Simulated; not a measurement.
# WCl+ (quintet): PBE, r2SCAN, PBE0, B3LYP, wB97M-V, B2PLYP, RPA-PBE over vertical gaps between states, def2-SVP

How well do these functionals follow the top wave-function level for WCl+ (quintet) over vertical gaps between states?

Program: an electronic-structure code, Gaussian basis. Level of theory: def2-SVP, all electrons in the functionals, frozen cores in the correlation of double hybrids and RPA. These are calculated values, not measurements.

The runs, in order: PBE, r2SCAN, PBE0, B3LYP, wB97M-V, B2PLYP, RPA-PBE, at charge 1, quintet; charge 1, triplet; charge 1, septet.

15 further runs of the same task are left out: 2 for a known fault of the program, 7 that didn't finish, 6 set aside as unsound or not needed. Runs told in other sessions of the task aren't counted.

## (1) The system

The geometry is a PBE0/def2-TZVP stationary point (not a proven minimum). No spin-orbit coupling is included. Elements past krypton take def2 core potentials.

2 atoms, charge 1, spin multiplicity 5.

Atoms are counted from 1 here; the program's logs count them from 0.

Bond lengths: W1–Cl2 2.156 Å.

No dispersion term is added; wB97M-V holds VV10 nonlocal correlation. B3LYP takes the VWN-RPA correlation.

The geometry shown and the zero of energy belong to the point charge 1, quintet. The yardstick, UCCSD(T), and other wave-function levels (R restricted, U unrestricted, valence and pair active spaces) come from earlier runs.

## (2) PBE, charge 1, quintet

in.yaml reads:

```yaml
crystal:
  periodic: [false, false, false]
  atoms:
    - {symbol: W, position_ang: [0.000000, 0.000000, 0.000000]}
    - {symbol: Cl, position_ang: [0.000000, 0.000000, 2.156200]}
basis:
  gaussian: {orbitals: def2-SVP}
total_charge: 1
magnetization: {spin_polarized: true, initial_magnetization: 4}
hamiltonian: {xc: {name: PBE}}
output: {orbitals: {seedname: orbitals}}
```

On the command line:

```sh
dft run in.yaml --threads 1 --pin off --events-out ev --progress --plain --max-ram 2393MiB
```

Log:

```text
Functional definition: PBE
  name "PBE"
  cite "Perdew, Burke & Ernzerhof, Phys. Rev. Lett. 77, 3865 (1996) doi:10.1103/PhysRevLett.77.3865"
  parent pbe
  parameter kappa = 0.804
  parameter beta = 0.06672455060314922
  exchange = pbe_x(kappa = kappa, mu = beta*pi^2/3)
  correlation = pbe_c(beta = beta)
502 factors; their error is unknown
mean field evaluation 1: about -14324.8975 eV, gradient 2.8e1 eV
mean field evaluation 2: about -14299.9864 eV, gradient 7.5e1 eV
mean field evaluation 4: about -14329.0976 eV, gradient 1.3e1 eV
mean field evaluation 8: about -14330.0827 eV, gradient 1.4e0 eV
mean field evaluation 16: about -14330.0616 eV, gradient 1.4e-3 eV
mean field evaluation 32: about -14329.2116 eV, gradient 1.8e-2 eV
mean field evaluation 64: about -14329.1545 eV, gradient 1.2e0 eV
mean field evaluation 96: about -14330.0550 eV, gradient 9.1e-1 eV
mean field -14330.06158987 eV, -526.6200501630 hartree, gradient 6.2e-6 eV, S^2 6.029812; 8 other end points of the search recorded, 0 dependent functions left out
reference -14330.06163074 eV, -526.6200516650 hartree; 17, 13 occupied and 33, 37 virtual orbitals, 502 factors
Total energy: -14330.06163074 eV, -526.6200516650 hartree
```

It took 11 s on 1 thread of Arm Neoverse V1, shared host.

From the report: ⟨S²⟩ of the determinant 6.030 (pure quintet: 6.00).

## (3) PBE, charge 1, triplet

Edit in.yaml of step 2 so:

```diff
@@ -8,3 +8,3 @@
 total_charge: 1
-magnetization: {spin_polarized: true, initial_magnetization: 4}
+magnetization: {spin_polarized: true, initial_magnetization: 2}
 hamiltonian: {xc: {name: PBE}}
```

The command is unchanged.

Log, shortened:

```text
Functional definition: PBE
  name "PBE"
  cite "Perdew, Burke & Ernzerhof, Phys. Rev. Lett. 77, 3865 (1996) doi:10.1103/PhysRevLett.77.3865"
  parent pbe
[...]
502 factors; their error is unknown
[...]
mean field -14329.27559464 eV, -526.5911653713 hartree, gradient 3.5e-6 eV, S^2 2.926513; 21 other end points of the search recorded, 0 dependent functions left out
reference -14329.27563312 eV, -526.5911667852 hartree; 16, 14 occupied and 34, 36 virtual orbitals, 502 factors
Total energy: -14329.27563312 eV, -526.5911667852 hartree
```

It took 30 s on 1 thread of Arm Neoverse V1, shared host.

From the report: ⟨S²⟩ of the determinant 2.927 (pure triplet: 2.00). The determinant of PBE (⟨S²⟩ 2.93) is far from a pure spin state, so its energy mixes those of several spin states; that is harmless only where they are near-degenerate.

From charge 1, quintet: +18.1 kcal/mol.

## (4) PBE, charge 1, septet

Edit in.yaml of step 3 so:

```diff
@@ -8,3 +8,3 @@
 total_charge: 1
-magnetization: {spin_polarized: true, initial_magnetization: 2}
+magnetization: {spin_polarized: true, initial_magnetization: 6}
 hamiltonian: {xc: {name: PBE}}
```

Same command.

Log:

```text
Functional definition: PBE
  name "PBE"
  cite "Perdew, Burke & Ernzerhof, Phys. Rev. Lett. 77, 3865 (1996) doi:10.1103/PhysRevLett.77.3865"
  parent pbe
  parameter kappa = 0.804
  parameter beta = 0.06672455060314922
  exchange = pbe_x(kappa = kappa, mu = beta*pi^2/3)
  correlation = pbe_c(beta = beta)
502 factors; their error is unknown
mean field evaluation 1: about -14322.1061 eV, gradient 2.4e1 eV
mean field evaluation 2: about -14319.5643 eV, gradient 3.4e1 eV
mean field evaluation 4: about -14325.9998 eV, gradient 1.9e0 eV
mean field evaluation 8: about -14325.9890 eV, gradient 2.7e-2 eV
mean field evaluation 16: about -14323.3771 eV, gradient 7.5e0 eV
mean field evaluation 32: about -14324.9655 eV, gradient 8.4e-1 eV
mean field -14325.98904897 eV, -526.4703870455 hartree, gradient 4.8e-5 eV, S^2 12.004478; 7 other end points of the search recorded, 0 dependent functions left out
reference -14325.98909238 eV, -526.4703886406 hartree; 18, 12 occupied and 32, 38 virtual orbitals, 502 factors
Total energy: -14325.98909238 eV, -526.4703886406 hartree
```

Run time: 4.2 s. Hardware: 1 thread of Arm Neoverse V1, shared host.

From the report: ⟨S²⟩ of the determinant 12.004 (pure septet: 12.00).

From charge 1, quintet: +93.9 kcal/mol.

## (5) r2SCAN, charge 1, quintet

in.yaml reads:

```yaml
crystal:
  periodic: [false, false, false]
  atoms:
    - {symbol: W, position_ang: [0.000000, 0.000000, 0.000000]}
    - {symbol: Cl, position_ang: [0.000000, 0.000000, 2.156200]}
basis:
  gaussian: {orbitals: def2-SVP}
total_charge: 1
magnetization: {spin_polarized: true, initial_magnetization: 4}
hamiltonian: {xc: {name: r2SCAN}}
```

Launched as before.

Log, shortened:

```text
Functional definition: r2SCAN
  name "r2SCAN"
  cite "Furness, Kaplan, Ning, Perdew & Sun, J. Phys. Chem. Lett. 11, 8208 (2020) doi:10.1021/acs.jpclett.0c02405"
  cite "Furness, Kaplan, Ning, Perdew & Sun, J. Phys. Chem. Lett. 11, 9248 (2020) doi:10.1021/acs.jpclett.0c03077"
  parent r2scan
[...]
502 factors; their error is unknown
[...]
mean field -14334.58863305 eV, -526.7864159314 hartree, gradient 3.7e-5 eV, S^2 6.039057; 13 other end points of the search recorded, 0 dependent functions left out
reference -14334.58865641 eV, -526.7864167898 hartree; 17, 13 occupied and 33, 37 virtual orbitals, 502 factors
Total energy: -14334.58865641 eV, -526.7864167898 hartree
```

It took 33 s on 1 thread of Arm Neoverse V1, shared host.

From the report: ⟨S²⟩ of the determinant 6.039 (pure quintet: 6.00).

## (6) r2SCAN, charge 1, triplet

Edit in.yaml of step 5 so:

```diff
@@ -8,3 +8,4 @@
 total_charge: 1
-magnetization: {spin_polarized: true, initial_magnetization: 4}
+magnetization: {spin_polarized: true, initial_magnetization: 2}
 hamiltonian: {xc: {name: r2SCAN}}
+output: {forces: true}
```

Launched as before.

Log, shortened:

```text
Functional definition: r2SCAN
  name "r2SCAN"
  cite "Furness, Kaplan, Ning, Perdew & Sun, J. Phys. Chem. Lett. 11, 8208 (2020) doi:10.1021/acs.jpclett.0c02405"
  cite "Furness, Kaplan, Ning, Perdew & Sun, J. Phys. Chem. Lett. 11, 9248 (2020) doi:10.1021/acs.jpclett.0c03077"
  parent r2scan
[...]
502 factors; their error is unknown
[...]
mean field -14333.71459367 eV, -526.7542955767 hartree, gradient 4.9e-6 eV, S^2 2.960468; 14 other end points of the search recorded, 0 dependent functions left out
[...]
reference -14333.71461603 eV, -526.7542963985 hartree; 16, 14 occupied and 34, 36 virtual orbitals, 502 factors
Total energy: -14333.71461603 eV, -526.7542963985 hartree
Atom 0 at     0.000000     0.000000     0.000000 Å, force     0.000000     0.000000    -0.369651 eV/Å
Atom 1 at     0.000000     0.000000     2.156200 Å, force    -0.000000    -0.000000     0.369651 eV/Å
Dipole moment:    -0.000000    -0.000000    -0.528285 e Å
```

Run time: 60 s. Hardware: 1 thread of Arm Neoverse V1, shared host.

From the report: ⟨S²⟩ of the determinant 2.960 (pure triplet: 2.00). The determinant of r2SCAN (⟨S²⟩ 2.96) is far from a pure spin state, so its energy mixes those of several spin states; that is harmless only where they are near-degenerate.

From charge 1, quintet: +20.2 kcal/mol.

## (7) r2SCAN, charge 1, septet

Edit in.yaml of step 6 so:

```diff
@@ -8,4 +8,3 @@
 total_charge: 1
-magnetization: {spin_polarized: true, initial_magnetization: 2}
+magnetization: {spin_polarized: true, initial_magnetization: 6}
 hamiltonian: {xc: {name: r2SCAN}}
-output: {forces: true}
```

Launched as before.

Log:

```text
Functional definition: r2SCAN
  name "r2SCAN"
  cite "Furness, Kaplan, Ning, Perdew & Sun, J. Phys. Chem. Lett. 11, 8208 (2020) doi:10.1021/acs.jpclett.0c02405"
  cite "Furness, Kaplan, Ning, Perdew & Sun, J. Phys. Chem. Lett. 11, 9248 (2020) doi:10.1021/acs.jpclett.0c03077"
  parent r2scan
  parameter k0 = 0.174
  parameter k1 = 0.065
  parameter a1 = 4.9479
  exchange = r2scan_x(k0 = k0, k1 = k1, a1 = a1)
  correlation = r2scan_c
502 factors; their error is unknown
mean field evaluation 1: about -14327.3004 eV, gradient 2.3e1 eV
mean field evaluation 2: about -14326.9648 eV, gradient 2.6e1 eV
mean field evaluation 4: about -14330.7231 eV, gradient 1.4e0 eV
mean field evaluation 8: about -14330.7034 eV, gradient 2.8e-2 eV
mean field evaluation 16: about -14330.5041 eV, gradient 5.2e0 eV
mean field evaluation 32: about -14329.9676 eV, gradient 5.4e0 eV
mean field -14330.70340411 eV, -526.6436364014 hartree, gradient 6.0e-6 eV, S^2 12.007989; 3 other end points of the search recorded, 0 dependent functions left out
reference -14330.70342321 eV, -526.6436371032 hartree; 18, 12 occupied and 32, 38 virtual orbitals, 502 factors
Total energy: -14330.70342321 eV, -526.6436371032 hartree
```

It took 8.5 s on 1 thread of Arm Neoverse V1, shared host.

From the report: ⟨S²⟩ of the determinant 12.008 (pure septet: 12.00).

From charge 1, quintet: +89.6 kcal/mol.

## (8) PBE0, charge 1, quintet

Edit in.yaml of step 7 so:

```diff
@@ -8,3 +8,4 @@
 total_charge: 1
-magnetization: {spin_polarized: true, initial_magnetization: 6}
-hamiltonian: {xc: {name: r2SCAN}}
+magnetization: {spin_polarized: true, initial_magnetization: 4}
+hamiltonian: {xc: {name: PBE0}}
+output: {orbitals: {seedname: orbitals}}
```

The command is unchanged.

Log, shortened:

```text
Functional definition: PBE0
  name "PBE0"
  cite "Adamo & Barone, J. Chem. Phys. 110, 6158 (1999) doi:10.1063/1.478522"
  cite "Perdew, Burke & Ernzerhof, Phys. Rev. Lett. 77, 3865 (1996) doi:10.1103/PhysRevLett.77.3865"
  parent pbe
[...]
475 factors; integrals over basis functions are off by at most 1.3e-3 eV
[...]
mean field -14329.90441757 eV, -526.6142741878 hartree, gradient 8.9e-6 eV, S^2 6.031632; 7 other end points of the search recorded, 0 dependent functions left out
reference -14329.90444860 eV, -526.6142753279 hartree; 17, 13 occupied and 33, 37 virtual orbitals, 475 factors
Total energy: -14329.90444860 eV, -526.6142753279 hartree
```

Run time: 9 s. Hardware: 1 thread of Arm Neoverse V1, shared host.

From the report: ⟨S²⟩ of the determinant 6.032 (pure quintet: 6.00).

## (9) PBE0, charge 1, triplet

Edit in.yaml of step 8 so:

```diff
@@ -8,4 +8,4 @@
 total_charge: 1
-magnetization: {spin_polarized: true, initial_magnetization: 4}
+magnetization: {spin_polarized: true, initial_magnetization: 2}
 hamiltonian: {xc: {name: PBE0}}
-output: {orbitals: {seedname: orbitals}}
+output: {forces: true, orbitals: {seedname: orbitals}}
```

Same command.

Log, shortened:

```text
Functional definition: PBE0
  name "PBE0"
  cite "Adamo & Barone, J. Chem. Phys. 110, 6158 (1999) doi:10.1063/1.478522"
  cite "Perdew, Burke & Ernzerhof, Phys. Rev. Lett. 77, 3865 (1996) doi:10.1103/PhysRevLett.77.3865"
  parent pbe
[...]
475 factors; integrals over basis functions are off by at most 1.3e-3 eV
[...]
mean field -14329.01405490 eV, -526.5815539630 hartree, gradient 4.7e-6 eV, S^2 2.952770; 12 other end points of the search recorded, 0 dependent functions left out
[...]
reference -14329.01408427 eV, -526.5815550423 hartree; 16, 14 occupied and 34, 36 virtual orbitals, 475 factors
Total energy: -14329.01408427 eV, -526.5815550423 hartree
Atom 0 at     0.000000     0.000000     0.000000 Å, force    -0.000000     0.000000    -0.195311 eV/Å
Atom 1 at     0.000000     0.000000     2.156200 Å, force     0.000000    -0.000000     0.195311 eV/Å
Dipole moment:    -0.000000    -0.000000    -0.584037 e Å
```

Wall time 20 s (1 thread of Arm Neoverse V1, shared host).

From the report: ⟨S²⟩ of the determinant 2.953 (pure triplet: 2.00). The determinant of PBE0 (⟨S²⟩ 2.95) is far from a pure spin state, so its energy mixes those of several spin states; that is harmless only where they are near-degenerate.

From charge 1, quintet: +20.5 kcal/mol.

## (10) PBE0, charge 1, septet

Edit in.yaml of step 9 so:

```diff
@@ -8,4 +8,4 @@
 total_charge: 1
-magnetization: {spin_polarized: true, initial_magnetization: 2}
+magnetization: {spin_polarized: true, initial_magnetization: 6}
 hamiltonian: {xc: {name: PBE0}}
-output: {forces: true, orbitals: {seedname: orbitals}}
+output: {orbitals: {seedname: orbitals}}
```

The command is unchanged.

Log:

```text
Functional definition: PBE0
  name "PBE0"
  cite "Adamo & Barone, J. Chem. Phys. 110, 6158 (1999) doi:10.1063/1.478522"
  cite "Perdew, Burke & Ernzerhof, Phys. Rev. Lett. 77, 3865 (1996) doi:10.1103/PhysRevLett.77.3865"
  parent pbe
  parameter a = 0.25
  parameter kappa = 0.804
  parameter beta = 0.06672455060314922
  exchange = (1 - a)*pbe_x(kappa = kappa, mu = beta*pi^2/3) + a*exact_x
  correlation = pbe_c(beta = beta)
475 factors; integrals over basis functions are off by at most 1.3e-3 eV
mean field evaluation 1: about -14323.5884 eV, gradient 2.0e1 eV
mean field evaluation 2: about -14324.2165 eV, gradient 1.9e1 eV
mean field evaluation 4: about -14326.0377 eV, gradient 7.8e-1 eV
mean field evaluation 8: about -14326.1123 eV, gradient 1.7e-2 eV
mean field evaluation 16: about -14326.1123 eV, gradient 5.6e-5 eV
mean field -14326.11233132 eV, -526.4749175881 hartree, gradient 5.6e-5 eV, S^2 12.005906; 1 other end points of the search recorded, 0 dependent functions left out
reference -14326.11236388 eV, -526.4749187848 hartree; 18, 12 occupied and 32, 38 virtual orbitals, 475 factors
Total energy: -14326.11236388 eV, -526.4749187848 hartree
```

It took 2.8 s on 1 thread of Arm Neoverse V1, shared host.

From the report: ⟨S²⟩ of the determinant 12.006 (pure septet: 12.00).

From charge 1, quintet: +87.4 kcal/mol.

## (11) B3LYP, charge 1, quintet

in.yaml reads:

```yaml
crystal:
  periodic: [false, false, false]
  atoms:
    - {symbol: W, position_ang: [0.000000, 0.000000, 0.000000]}
    - {symbol: Cl, position_ang: [0.000000, 0.000000, 2.156200]}
basis:
  gaussian: {orbitals: def2-SVP}
total_charge: 1
magnetization: {spin_polarized: true, initial_magnetization: 4}
hamiltonian: {xc: {name: B3LYP}}
```

Same command.

Log, shortened:

```text
Functional definition: B3LYP
  name "B3LYP"
  cite "Stephens, Devlin, Chabalowski & Frisch, J. Phys. Chem. 98, 11623 (1994) doi:10.1021/j100096a001"
  cite "Becke, Phys. Rev. A 38, 3098 (1988) doi:10.1103/PhysRevA.38.3098"
  cite "Lee, Yang & Parr, Phys. Rev. B 37, 785 (1988) doi:10.1103/PhysRevB.37.785"
  cite "Vosko, Wilk & Nusair, Can. J. Phys. 58, 1200 (1980) doi:10.1139/p80-159"
[...]
475 factors; integrals over basis functions are off by at most 1.3e-3 eV
[...]
mean field -14335.08096238 eV, -526.8045087006 hartree, gradient 9.4e-6 eV, S^2 6.019459; 7 other end points of the search recorded, 0 dependent functions left out
reference -14335.08115377 eV, -526.8045157340 hartree; 17, 13 occupied and 33, 37 virtual orbitals, 475 factors
Total energy: -14335.08115377 eV, -526.8045157340 hartree
```

Wall time 8 s (1 thread of Arm Neoverse V1, shared host).

From the report: ⟨S²⟩ of the determinant 6.019 (pure quintet: 6.00).

## (12) B3LYP, charge 1, triplet

Edit in.yaml of step 11 so:

```diff
@@ -8,3 +8,3 @@
 total_charge: 1
-magnetization: {spin_polarized: true, initial_magnetization: 4}
+magnetization: {spin_polarized: true, initial_magnetization: 2}
 hamiltonian: {xc: {name: B3LYP}}
```

Launched as before.

Log, shortened:

```text
Functional definition: B3LYP
  name "B3LYP"
  cite "Stephens, Devlin, Chabalowski & Frisch, J. Phys. Chem. 98, 11623 (1994) doi:10.1021/j100096a001"
  cite "Becke, Phys. Rev. A 38, 3098 (1988) doi:10.1103/PhysRevA.38.3098"
  cite "Lee, Yang & Parr, Phys. Rev. B 37, 785 (1988) doi:10.1103/PhysRevB.37.785"
  cite "Vosko, Wilk & Nusair, Can. J. Phys. 58, 1200 (1980) doi:10.1139/p80-159"
[...]
475 factors; integrals over basis functions are off by at most 1.3e-3 eV
[...]
mean field -14334.40068218 eV, -526.7795088644 hartree, gradient 7.3e-6 eV, S^2 2.916817; 16 other end points of the search recorded, 0 dependent functions left out
reference -14334.40087139 eV, -526.7795158176 hartree; 16, 14 occupied and 34, 36 virtual orbitals, 475 factors
Total energy: -14334.40087139 eV, -526.7795158176 hartree
```

Wall time 27 s (1 thread of Arm Neoverse V1, shared host).

From the report: ⟨S²⟩ of the determinant 2.917 (pure triplet: 2.00). The determinant of B3LYP (⟨S²⟩ 2.92) is far from a pure spin state, so its energy mixes those of several spin states; that is harmless only where they are near-degenerate.

From charge 1, quintet: +15.7 kcal/mol.

## (13) B3LYP, charge 1, septet

Edit in.yaml of step 12 so:

```diff
@@ -8,3 +8,3 @@
 total_charge: 1
-magnetization: {spin_polarized: true, initial_magnetization: 2}
+magnetization: {spin_polarized: true, initial_magnetization: 6}
 hamiltonian: {xc: {name: B3LYP}}
```

Launched as before.

Log, shortened:

```text
Functional definition: B3LYP
  name "B3LYP"
  cite "Stephens, Devlin, Chabalowski & Frisch, J. Phys. Chem. 98, 11623 (1994) doi:10.1021/j100096a001"
  cite "Becke, Phys. Rev. A 38, 3098 (1988) doi:10.1103/PhysRevA.38.3098"
  cite "Lee, Yang & Parr, Phys. Rev. B 37, 785 (1988) doi:10.1103/PhysRevB.37.785"
  cite "Vosko, Wilk & Nusair, Can. J. Phys. 58, 1200 (1980) doi:10.1139/p80-159"
[...]
475 factors; integrals over basis functions are off by at most 1.3e-3 eV
[...]
mean field -14331.07885726 eV, -526.6574340500 hartree, gradient 3.7e-5 eV, S^2 12.003812; 1 other end points of the search recorded, 0 dependent functions left out
reference -14331.07905060 eV, -526.6574411551 hartree; 18, 12 occupied and 32, 38 virtual orbitals, 475 factors
Total energy: -14331.07905060 eV, -526.6574411551 hartree
```

Wall time 2.8 s (1 thread of Arm Neoverse V1, shared host).

From the report: ⟨S²⟩ of the determinant 12.004 (pure septet: 12.00).

From charge 1, quintet: +92.3 kcal/mol.

## (14) wB97M-V, charge 1, quintet

Edit in.yaml of step 13 so:

```diff
@@ -8,3 +8,4 @@
 total_charge: 1
-magnetization: {spin_polarized: true, initial_magnetization: 6}
-hamiltonian: {xc: {name: B3LYP}}
+magnetization: {spin_polarized: true, initial_magnetization: 4}
+hamiltonian: {xc: {name: wB97M-V}}
+output: {orbitals: {seedname: orbitals}}
```

Launched as before.

Log, shortened:

```text
Functional definition: wB97M-V
  name "wB97M-V"
  cite "Mardirossian & Head-Gordon, J. Chem. Phys. 144, 214110 (2016) doi:10.1063/1.4952647"
  cite "Becke, J. Chem. Phys. 107, 8554 (1997) doi:10.1063/1.475007"
  cite "Vydrov & Van Voorhis, J. Chem. Phys. 133, 244103 (2010) doi:10.1063/1.3521275"
  # Of w^i u^j: cxij and so on, Table III.
[...]
  gx(w, u) = 1 - cx + cx01*u + cx10*w
  gss(w, u) = css00 + css04*u^4 + css10*w + css20*w^2 + css43*w^4*u^3
  gos(w, u) = cos00 + cos10*w + (cos20 + cos21*u)*w^2 + (cos60 + cos61*u)*w^6
[...]
      + integral(e_c_pw_mod_opposite_spin*gos(b97_w_opposite, b97_u_opposite)) + vv10(b, c)
475 factors; integrals over basis functions are off by at most 1.3e-3 eV
106 factors; integrals over basis functions are off by at most 8.8e-4 eV
[...]
mean field -14331.11455215 eV, -526.6587458130 hartree, gradient 1.0e-5 eV, S^2 6.021017; 3 other end points of the search recorded, 0 dependent functions left out
reference -14331.11459562 eV, -526.6587474107 hartree; 17, 13 occupied and 33, 37 virtual orbitals, 475 factors
Total energy: -14331.11459562 eV, -526.6587474107 hartree
```

Wall time 20 s (1 thread of Arm Neoverse V1, shared host); peak memory 0.25 GiB.

From the report: ⟨S²⟩ of the determinant 6.021 (pure quintet: 6.00).

## (15) wB97M-V, charge 1, triplet

Edit in.yaml of step 14 so:

```diff
@@ -8,4 +8,4 @@
 total_charge: 1
-magnetization: {spin_polarized: true, initial_magnetization: 4}
+magnetization: {spin_polarized: true, initial_magnetization: 2}
 hamiltonian: {xc: {name: wB97M-V}}
-output: {orbitals: {seedname: orbitals}}
+output: {forces: true, orbitals: {seedname: orbitals}}
```

The command is unchanged.

Log, shortened:

```text
Functional definition: wB97M-V
  name "wB97M-V"
  cite "Mardirossian & Head-Gordon, J. Chem. Phys. 144, 214110 (2016) doi:10.1063/1.4952647"
  cite "Becke, J. Chem. Phys. 107, 8554 (1997) doi:10.1063/1.475007"
  cite "Vydrov & Van Voorhis, J. Chem. Phys. 133, 244103 (2010) doi:10.1063/1.3521275"
  # Of w^i u^j: cxij and so on, Table III.
[...]
  gx(w, u) = 1 - cx + cx01*u + cx10*w
  gss(w, u) = css00 + css04*u^4 + css10*w + css20*w^2 + css43*w^4*u^3
  gos(w, u) = cos00 + cos10*w + (cos20 + cos21*u)*w^2 + (cos60 + cos61*u)*w^6
[...]
      + integral(e_c_pw_mod_opposite_spin*gos(b97_w_opposite, b97_u_opposite)) + vv10(b, c)
475 factors; integrals over basis functions are off by at most 1.3e-3 eV
106 factors; integrals over basis functions are off by at most 8.8e-4 eV
[...]
mean field -14330.30248595 eV, -526.6289029307 hartree, gradient 7.4e-8 eV, S^2 2.897781; 11 other end points of the search recorded, 0 dependent functions left out
[...]
reference -14330.30252972 eV, -526.6289045392 hartree; 16, 14 occupied and 34, 36 virtual orbitals, 475 factors
Total energy: -14330.30252972 eV, -526.6289045392 hartree
Atom 0 at     0.000000     0.000000     0.000000 Å, force    -0.000000     0.000000    -0.278382 eV/Å
Atom 1 at     0.000000     0.000000     2.156200 Å, force     0.000000     0.000000     0.278382 eV/Å
Dipole moment:    -0.000000    -0.000000    -0.641983 e Å
```

It took 2.8 min on 1 thread of Arm Neoverse V1, shared host; peak memory 0.26 GiB.

From the report: ⟨S²⟩ of the determinant 2.898 (pure triplet: 2.00). The determinant of wB97M-V (⟨S²⟩ 2.90) is far from a pure spin state, so its energy mixes those of several spin states; that is harmless only where they are near-degenerate.

From charge 1, quintet: +18.7 kcal/mol.

(Part 1 of 2 ends here.)
